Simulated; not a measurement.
**TiC: a listed cell, distorted in several ways**

A set of self-consistent runs on TiC under random distortions, further strains and shifts, swapped elements, distortions that keep the symmetry, to map its energy surface near the listed cell.

Computed with an electronic-structure code (DFT PBE, scalar-relativistic, plane waves, PAW, unless a step's input says otherwise).

1 further run of the same task is left out (set aside as unsound or not needed).

### 1 The system as given

It takes space group Fm-3m (No. 225, cubic). Conventional cell: a = 4.328 Å, b = 4.328 Å, c = 4.328 Å, α = 90.00°, β = 90.00°, γ = 90.00°. Around Ti (site symmetry m-3m) lie 6 C at 2.16 Å. C (site symmetry m-3m) has 6 Ti at 2.16 Å as nearest neighbours.

As a file:

```cif
data_structure
_symmetry_space_group_name_H-M 'Fm-3m'
_symmetry_Int_Tables_number 225
_cell_length_a 4.3280
_cell_length_b 4.3280
_cell_length_c 4.3280
_cell_angle_alpha 90.000
_cell_angle_beta 90.000
_cell_angle_gamma 90.000
_cell_volume 81.07
loop_
_atom_site_label
_atom_site_type_symbol
_atom_site_symmetry_multiplicity
_atom_site_Wyckoff_symbol
_atom_site_fract_x
_atom_site_fract_y
_atom_site_fract_z
_atom_site_occupancy
Ti1 Ti 4 a 0.00000 0.00000 0.00000 1
C1 C 4 b 0.50000 0.00000 0.00000 1
```

The structure comes from the Crystallography Open Database.

### 2 A distortion that keeps the symmetry

The change: strain xx, yy, zz, yz, xz, xy = -1.2, -1.2, -1.2, +0.0, +0.0, +0.0 %.

input.yaml reads:

```yaml
crystal:
  lattice:
    - [0.0, 2.13833496, 2.13833496]
    - [2.13833496, 0.0, 2.13833496]
    - [2.13833496, 2.13833496, 0.0]
  atoms:
    - { symbol: Ti, position: [0.0, 0.0, 0.0] }
    - { symbol: C, position: [0.5, 0.5, 0.5] }
basis:
  ecutwfc: 420
kpoints:
  mp_grid: { grid: [16, 16, 16] }
hamiltonian:
  xc: pbe
scf:
  occupations: { method: gaussian, width: 0.1 }
output:
  forces: true
  stress: true
  eigenvalues: true
```

Output (excerpt; [...] marks lines left out):

```text
Warning: RAYON_NUM_THREADS=1 ignored (pool sized by the plan → 1); use --threads N
[...]
Pseudopotentials: kind: paw
Pseudopotential: Ti, paw, valence charge 12, recommended cutoff 420 eV (normal), Ti.paw
Pseudopotential: C, paw, valence charge 4, recommended cutoff 420 eV (normal), C.paw
Functional definition: PBE
[...]
Crystal: 2 atoms, lattice volume = 19.555 Å³
Basis set: ecut = 420 eV, 387 PW (Γ), exchange–correlation on 48×48×48 points (8 copies of the dense FFT grid, shifted against one another)
Bands: 12, of which v1, the nominal top of the filled ones, is band 8 counted from 1 (7 counted from 0)
Symmetry: 48 space group operations
Space group: Fm-3m (ITA 225), of the structure as read, at distance tolerance 2.7e-5 Å
k-points: 145 of 4096
[...]
SCF iter   1: F=—  HF=-2752.247699 eV  |F-HF|=—  |Δ(HF+E_count)|=         —  Δρ=3.89e-3  dr2=2.31e-3  ethr=1.77e-3  ⟨swp⟩=4.4  Hψ=8700  notcnv=0
[...]
SCF iter   6: F=-2752.247066 eV  HF=-2752.247066 eV  |F-HF|=3.23e-11  |Δ(HF+E_count)|=   1.34e-9  Δρ=6.18e-7  dr2=5.36e-11  ethr=3.05e-11  ⟨swp⟩=2.0  Hψ=5349  notcnv=0
[...]
SCF converged after 6 iterations
Free energy (F): -2752.247066 eV
[...]
E sigma→0 (E₀):  -2752.246091 eV
Entropy (-TS):   -0.001952 eV (-0.976 meV/atom)
Fermi energy:    15.352353 eV
[...]
--- Forces (eV/Å), atoms counted from 1 ---
  atom   1  Ti    -0.00000000     0.00000000     0.00000000
  atom   2  C      0.00000000    -0.00000000     0.00000000
[...]
--- Stress (GPa, compression-positive) ---
       10.625568       0.000000      -0.000000
        0.000000      10.625568       0.000000
        0.000000      -0.000000      10.625568
  P = ⅓ Tr σ = 10.6256 GPa (106.256 kbar)
--- Band table (eV; the first three rows and the last of 145) ---
  k-point 0: bands = ["-41.0746", "-17.0891", "-17.0891", "-17.0891", "2.7822", "16.0704", "16.0704", "16.0704", "17.0812", "17.0812", "17.0812", "17.1663"]
[...]
```

Run time: 3.6 s. Hardware: 1 thread of an Arm CPU, shared host; peak memory 0.31 GiB.

### 3 A distortion that keeps the symmetry

Against the listed cell: strain xx, yy, zz, yz, xz, xy = +4.8, +4.8, +4.8, +0.0, +0.0, +0.0 %.

input.yaml: that of step 2 with these lines changed.

```diff
@@ -2,5 +2,5 @@
   lattice:
-    - [0.0, 2.13833496, 2.13833496]
-    - [2.13833496, 0.0, 2.13833496]
-    - [2.13833496, 2.13833496, 0.0]
+    - [0.0, 2.26836972, 2.26836972]
+    - [2.26836972, 0.0, 2.26836972]
+    - [2.26836972, 2.26836972, 0.0]
   atoms:
```

Output (excerpt; [...] marks lines left out):

```text
Warning: RAYON_NUM_THREADS=1 ignored (pool sized by the plan → 1); use --threads N
[...]
[... 4 set-up lines as earlier in the session ...]
[...]
Crystal: 2 atoms, lattice volume = 23.344 Å³
Basis set: ecut = 420 eV, 459 PW (Γ), exchange–correlation on 48×48×48 points (8 copies of the dense FFT grid, shifted against one another)
Bands: 12, of which v1, the nominal top of the filled ones, is band 8 counted from 1 (7 counted from 0)
[... 1 set-up line as earlier in the session ...]
Space group: Fm-3m (ITA 225), of the structure as read, at distance tolerance 2.9e-5 Å
k-points: 145 of 4096
[...]
SCF iter   1: F=—  HF=-2751.997332 eV  |F-HF|=—  |Δ(HF+E_count)|=         —  Δρ=3.41e-3  dr2=8.43e-4  ethr=1.77e-3  ⟨swp⟩=4.2  Hψ=8607  notcnv=0
[...]
SCF iter   6: F=-2751.997034 eV  HF=-2751.997034 eV  |F-HF|=4.37e-11  |Δ(HF+E_count)|=  8.14e-11  Δρ=6.10e-7  dr2=5.59e-11  ethr=6.93e-12  ⟨swp⟩=1.1  Hψ=4733  notcnv=0
[...]
SCF converged after 6 iterations
Free energy (F): -2751.997034 eV
[...]
E sigma→0 (E₀):  -2751.995913 eV
Entropy (-TS):   -0.002242 eV (-1.121 meV/atom)
Fermi energy:    12.446503 eV
[...]
--- Forces (eV/Å), atoms counted from 1 ---
  atom   1  Ti    -0.00000000     0.00000000     0.00000000
  atom   2  C      0.00000000    -0.00000000    -0.00000000
[...]
--- Stress (GPa, compression-positive) ---
      -26.099665      -0.000000       0.000000
        0.000000     -26.099665       0.000000
       -0.000000      -0.000000     -26.099665
  P = ⅓ Tr σ = -26.0997 GPa (-260.997 kbar)
--- Band table (eV; the first three rows and the last of 145) ---
  k-point 0: bands = ["-44.5102", "-20.5915", "-20.5915", "-20.5915", "0.6975", "13.0768", "13.0768", "13.0768", "13.8771", "13.8771", "13.9540", "13.9540"]
[...]
```

It took 3.9 s on 1 thread of an Arm CPU, shared host; peak memory 0.32 GiB.

### 4 Random moves and strain, cell strained

Against the listed cell: strain xx, yy, zz, yz, xz, xy = -1.0, -1.0, -1.7, +0.4, +0.3, -1.0 %; atoms moved by 0.10 Å root mean square, at most 0.10 Å.

input.yaml reads:

```yaml
crystal:
  lattice:
    - [-0.01443388, 2.1517734, 2.13539192]
    - [2.1490684, -0.012443, 2.13340104]
    - [2.12022228, 2.1209364, 0.01640312]
  atoms:
    - { symbol: Ti, position: [-0.0188909427, 0.0018160813, -0.0200046211] }
    - { symbol: C, position: [0.5188909427, 0.4981839187, 0.5200046211] }
basis:
  ecutwfc: 420
kpoints:
  mp_grid: { grid: [16, 16, 16] }
hamiltonian:
  xc: pbe
scf:
  occupations: { method: gaussian, width: 0.1 }
output:
  forces: true
  stress: true
  eigenvalues: true
```

Output (excerpt; [...] marks lines left out):

```text
Warning: RAYON_NUM_THREADS=1 ignored (pool sized by the plan → 1); use --threads N
[...]
[... 4 set-up lines as earlier in the session ...]
[...]
Crystal: 2 atoms, lattice volume = 19.512 Å³
Basis set: ecut = 420 eV, 367 PW (Γ), exchange–correlation on 48×48×48 points (8 copies of the dense FFT grid, shifted against one another)
Bands: 12, of which v1, the nominal top of the filled ones, is band 8 counted from 1 (7 counted from 0)
Symmetry: 1 space group operations
Space group: P1 (ITA 1), of the structure as read, at distance tolerance 2.7e-5 Å
k-points: 2052 of 4096 (time reversal used)
[...]
SCF iter   1: F=—  HF=-2752.045314 eV  |F-HF|=—  |Δ(HF+E_count)|=         —  Δρ=3.64e-3  dr2=1.84e-3  ethr=1.77e-3  ⟨swp⟩=4.3  Hψ=122626  notcnv=0
[...]
SCF iter   6: F=-2752.044809 eV  HF=-2752.044809 eV  |F-HF|=5.59e-10  |Δ(HF+E_count)|=   1.35e-9  Δρ=2.42e-6  dr2=8.92e-10  ethr=6.74e-11  ⟨swp⟩=2.0  Hψ=83269  notcnv=0
[...]
SCF converged after 6 iterations
Free energy (F): -2752.044809 eV
[...]
E sigma→0 (E₀):  -2752.044521 eV
Entropy (-TS):   -0.000576 eV (-0.288 meV/atom)
Fermi energy:    15.508265 eV
[...]
--- Forces (eV/Å), atoms counted from 1 ---
  atom   1  Ti     0.63902512     1.69131353     0.71631829
  atom   2  C     -0.63903415    -1.69133597    -0.71632820
[...]
--- Stress (GPa, compression-positive) ---
       12.484306       1.227139      -2.412393
        1.227139      20.197197      -3.818570
       -2.412393      -3.818570      16.020905
  P = ⅓ Tr σ = 16.2341 GPa (162.341 kbar)
--- Band table (eV; the first three rows and the last of 2052) ---
  k-point 0: bands = ["-41.0147", "-17.0471", "-17.0362", "-17.0249", "2.8561", "15.2043", "15.3591", "15.5974", "16.1649", "16.8862", "18.2027", "18.4116"]
[...]
```

It took 75 s on 1 thread of an Arm CPU, shared host; peak memory 0.9 GiB.

### 5 Substitution of an element, cell strained: Ti → Zr, first probe

What differs from the listed cell: Zr takes all sites of Ti, and lengths are scaled by 1.038 as a first guess of the size; strain xx, yy, zz, yz, xz, xy = +3.8, +3.8, +3.8, +0.0, +0.0, +0.0 %.

input.yaml reads:

```yaml
crystal:
  lattice:
    - [0.0, 2.3311071059, 2.3311071059]
    - [2.3311071059, 0.0, 2.3311071059]
    - [2.3311071059, 2.3311071059, 0.0]
  atoms:
    - { symbol: Zr, position: [0.0, 0.0, 0.0] }
    - { symbol: C, position: [0.5, 0.5, 0.5] }
basis:
  ecutwfc: 420
kpoints:
  mp_grid: { grid: [6, 6, 6] }
hamiltonian:
  xc: pbe
scf:
  occupations: { method: gaussian, width: 0.1 }
output:
  forces: true
  stress: true
  eigenvalues: true
```

Output (excerpt; [...] marks lines left out):

```text
[...]
SCF converged after 6 iterations
Free energy (F): -4436.469642 eV
[...]
E sigma→0 (E₀):  -4436.469414 eV
Entropy (-TS):   -0.000455 eV (-0.227 meV/atom)
Fermi energy:    15.220418 eV
[...]
--- Forces (eV/Å), atoms counted from 1 ---
  atom   1  Zr    -0.00000000     0.00000000    -0.00000000
  atom   2  C      0.00000000    -0.00000000    -0.00000000
[...]
--- Stress (GPa, compression-positive) ---
        7.145112       0.000000      -0.000000
        0.000000       7.145112       0.000000
        0.000000      -0.000000       7.145112
  P = ⅓ Tr σ = 7.1451 GPa (71.451 kbar)
--- Band table (eV; the first three rows and the last of 16) ---
  k-point 0: bands = ["-32.7271", "-10.4230", "-10.4230", "-10.4230", "3.8968", "16.2354", "16.2354", "16.2354", "16.3818", "16.3818", "16.3818", "18.1631"]
[...]
```

It took 1 s on 1 thread of an Arm CPU, shared host; peak memory 0.26 GiB.

### 6 One element swapped, cell strained: Ti → Zr

input.yaml: that of step 5 with these lines changed.

```diff
@@ -11,3 +11,3 @@
 kpoints:
-  mp_grid: { grid: [6, 6, 6] }
+  mp_grid: { grid: [16, 16, 16] }
 hamiltonian:
```

Output (excerpt; [...] marks lines left out):

```text
Warning: RAYON_NUM_THREADS=1 ignored (pool sized by the plan → 1); use --threads N
[...]
[... 1 set-up line as earlier in the session ...]
Pseudopotential: Zr, paw, valence charge 12, recommended cutoff 420 eV (normal), Zr.paw
[... 2 set-up lines as earlier in the session ...]
[...]
Crystal: 2 atoms, lattice volume = 25.335 Å³
Basis set: ecut = 420 eV, 531 PW (Γ), exchange–correlation on 48×48×48 points (8 copies of the dense FFT grid, shifted against one another)
Bands: 12, of which v1, the nominal top of the filled ones, is band 8 counted from 1 (7 counted from 0)
[... 2 set-up lines as earlier in the session ...]
k-points: 145 of 4096
[...]
SCF iter   1: F=—  HF=-4436.480051 eV  |F-HF|=—  |Δ(HF+E_count)|=         —  Δρ=9.89e-4  dr2=1.27e-4  ethr=1.77e-3  ⟨swp⟩=5.0  Hψ=8737  notcnv=0
[...]
SCF iter   6: F=-4436.479818 eV  HF=-4436.479818 eV  |F-HF|=2.27e-11  |Δ(HF+E_count)|=   4.54e-9  Δρ=5.63e-7  dr2=5.24e-11  ethr=1.76e-10  ⟨swp⟩=2.0  Hψ=6267  notcnv=0
[...]
SCF converged after 6 iterations
Free energy (F): -4436.479818 eV
[...]
E sigma→0 (E₀):  -4436.478935 eV
Entropy (-TS):   -0.001766 eV (-0.883 meV/atom)
Fermi energy:    15.269648 eV
[...]
--- Forces (eV/Å), atoms counted from 1 ---
  atom   1  Zr    -0.00000000     0.00000000     0.00000000
  atom   2  C      0.00000000     0.00000000     0.00000000
[...]
--- Stress (GPa, compression-positive) ---
        7.007505       0.000000       0.000000
        0.000000       7.007505      -0.000000
        0.000000       0.000000       7.007505
  P = ⅓ Tr σ = 7.0075 GPa (70.075 kbar)
--- Band table (eV; the first three rows and the last of 145) ---
  k-point 0: bands = ["-32.7214", "-10.4177", "-10.4177", "-10.4177", "3.8872", "16.2209", "16.2209", "16.2209", "16.3845", "16.3845", "16.3845", "18.1651"]
[...]
```

Wall time 4.3 s (1 thread of an Arm CPU, shared host); peak memory 0.32 GiB.

### 7 A change within a subgroup

Against the listed cell: strain xx, yy, zz, yz, xz, xy = -1.3, -1.3, -8.4, +6.0, -6.0, +0.5 %; atoms moved by 0.10 Å root mean square, at most 0.10 Å.

input.yaml reads:

```yaml
crystal:
  lattice:
    - [-0.11863048, 2.26551324, 2.110982]
    - [2.00583324, 0.14104952, 1.851302]
    - [2.14688276, 2.14688276, 0.0]
  atoms:
    - { symbol: Ti, position: [0.0, 0.0, -0.0326759141] }
    - { symbol: C, position: [0.5, 0.5, 0.5326759141] }
basis:
  ecutwfc: 420
kpoints:
  mp_grid: { grid: [16, 16, 16] }
hamiltonian:
  xc: pbe
scf:
  occupations: { method: gaussian, width: 0.1 }
output:
  forces: true
  stress: true
  eigenvalues: true
```

Output (excerpt; [...] marks lines left out):

```text
Warning: RAYON_NUM_THREADS=1 ignored (pool sized by the plan → 1); use --threads N
[...]
[... 4 set-up lines as earlier in the session ...]
[...]
Crystal: 2 atoms, lattice volume = 17.927 Å³
Basis set: ecut = 420 eV, 355 PW (Γ), exchange–correlation on 48×40×48 points (8 copies of the dense FFT grid, shifted against one another)
Bands: 12, of which v1, the nominal top of the filled ones, is band 8 counted from 1 (7 counted from 0)
Symmetry: 2 space group operations
Space group: C2 (ITA 5), of the structure as read, at distance tolerance 2.6e-5 Å
k-points: 1098 of 4096 (time reversal used)
[...]
SCF iter   1: F=—  HF=-2751.306248 eV  |F-HF|=—  |Δ(HF+E_count)|=         —  Δρ=5.45e-3  dr2=3.53e-3  ethr=1.77e-3  ⟨swp⟩=4.4  Hψ=66160  notcnv=0
[...]
SCF iter   6: F=-2751.305459 eV  HF=-2751.305459 eV  |F-HF|=3.32e-10  |Δ(HF+E_count)|=   1.47e-9  Δρ=2.77e-6  dr2=8.58e-10  ethr=1.11e-10  ⟨swp⟩=2.1  Hψ=44359  notcnv=0
[...]
SCF converged after 6 iterations
Free energy (F): -2751.305459 eV
[...]
E sigma→0 (E₀):  -2751.305117 eV
Entropy (-TS):   -0.000683 eV (-0.342 meV/atom)
Fermi energy:    17.062273 eV
[...]
--- Forces (eV/Å), atoms counted from 1 ---
  atom   1  Ti     1.43268238     1.43268238    -0.00000000
  atom   2  C     -1.43269801    -1.43269801     0.00000000
[...]
--- Stress (GPa, compression-positive) ---
       33.858284      -0.779063      22.560604
       -0.779063      33.858284     -22.560604
       22.560604     -22.560604      78.679214
  P = ⅓ Tr σ = 48.7986 GPa (487.986 kbar)
--- Band table (eV; the first three rows and the last of 1098) ---
  k-point 0: bands = ["-39.1862", "-15.2615", "-15.1186", "-14.9863", "4.0031", "16.2404", "16.4217", "17.4606", "17.9209", "19.2080", "19.5260", "20.6370"]
[...]
```

Wall time 38 s (1 thread of an Arm CPU, shared host); peak memory 0.59 GiB.

### 8 A distortion that keeps the symmetry

What differs from the listed cell: strain xx, yy, zz, yz, xz, xy = -0.5, -0.5, -0.5, +0.0, +0.0, +0.0 %.

input.yaml reads:

```yaml
crystal:
  lattice:
    - [0.0, 2.15255244, 2.15255244]
    - [2.15255244, 0.0, 2.15255244]
    - [2.15255244, 2.15255244, 0.0]
  atoms:
    - { symbol: Ti, position: [0.0, 0.0, 0.0] }
    - { symbol: C, position: [0.5, 0.5, 0.5] }
basis:
  ecutwfc: 420
kpoints:
  mp_grid: { grid: [16, 16, 16] }
hamiltonian:
  xc: pbe
scf:
  occupations: { method: gaussian, width: 0.1 }
output:
  forces: true
  stress: true
  eigenvalues: true
```

Output (excerpt; [...] marks lines left out):

```text
Warning: RAYON_NUM_THREADS=1 ignored (pool sized by the plan → 1); use --threads N
[...]
[... 4 set-up lines as earlier in the session ...]
[...]
Crystal: 2 atoms, lattice volume = 19.948 Å³
Basis set: ecut = 420 eV, 387 PW (Γ), exchange–correlation on 48×48×48 points (8 copies of the dense FFT grid, shifted against one another)
Bands: 12, of which v1, the nominal top of the filled ones, is band 8 counted from 1 (7 counted from 0)
[... 2 set-up lines as earlier in the session ...]
k-points: 145 of 4096
[...]
SCF iter   1: F=—  HF=-2752.266742 eV  |F-HF|=—  |Δ(HF+E_count)|=         —  Δρ=3.82e-3  dr2=2.17e-3  ethr=1.77e-3  ⟨swp⟩=4.3  Hψ=8672  notcnv=0
[...]
SCF iter   6: F=-2752.266144 eV  HF=-2752.266144 eV  |F-HF|=7.09e-11  |Δ(HF+E_count)|=   2.14e-9  Δρ=8.66e-7  dr2=1.05e-10  ethr=3.93e-11  ⟨swp⟩=1.9  Hψ=5195  notcnv=0
[...]
SCF converged after 6 iterations
Free energy (F): -2752.266144 eV
[...]
E sigma→0 (E₀):  -2752.265145 eV
Entropy (-TS):   -0.001998 eV (-0.999 meV/atom)
Fermi energy:    15.003754 eV
[...]
--- Forces (eV/Å), atoms counted from 1 ---
  atom   1  Ti    -0.00000000     0.00000000    -0.00000000
  atom   2  C      0.00000000    -0.00000000    -0.00000000
[...]
--- Stress (GPa, compression-positive) ---
        5.036400      -0.000000       0.000000
       -0.000000       5.036400       0.000000
        0.000000      -0.000000       5.036400
  P = ⅓ Tr σ = 5.0364 GPa (50.364 kbar)
--- Band table (eV; the first three rows and the last of 145) ---
  k-point 0: bands = ["-41.4826", "-17.5078", "-17.5078", "-17.5078", "2.5244", "15.7151", "15.7151", "15.7151", "16.7076", "16.7076", "16.7076", "16.7740"]
[...]
```

It took 3.5 s on 1 thread of an Arm CPU, shared host; peak memory 0.31 GiB.

### 9 Results

```
step                                         case  energy (meV/atom)  pressure (GPa)  largest force (eV/Å)  gap on the mesh (eV)
                         listed cell, run earlier                  0             0.9                  0.00                  0.00
   2         a distortion that keeps the symmetry              +12.4            10.6                  0.00                  0.00
   3         a distortion that keeps the symmetry             +137.5           -26.1                  0.00                  0.00
   4       random moves and strain, cell strained             +113.2            16.2                  1.94                  0.00
   6  one element swapped, cell strained: Ti → Zr                n/a             7.0                  0.00                  0.00
   7                   a change within a subgroup             +482.9            48.8                  2.03                  0.00
   8         a distortion that keeps the symmetry               +2.9             5.0                  0.00                  0.00
```

Energies are counted from the listed cell, with the smearing taken to zero. Other atoms or functionals have another zero of energy (n/a). A gap of 0.00 means none on the mesh at this level.

In words: The listed cell carries 0.9 GPa and forces up to 0.00 eV/Å at this level, so it is close to this functional's equilibrium. The lowest comparable point ties with the listed cell within 3 meV/atom. The costliest is step 7, at 483 meV/atom. Among the distorted cells of the listed formula and level the largest force, 2.03 eV/Å, comes in step 7, shared by 2 atoms. The distorted cells of the listed formula and level show no gap on the mesh.
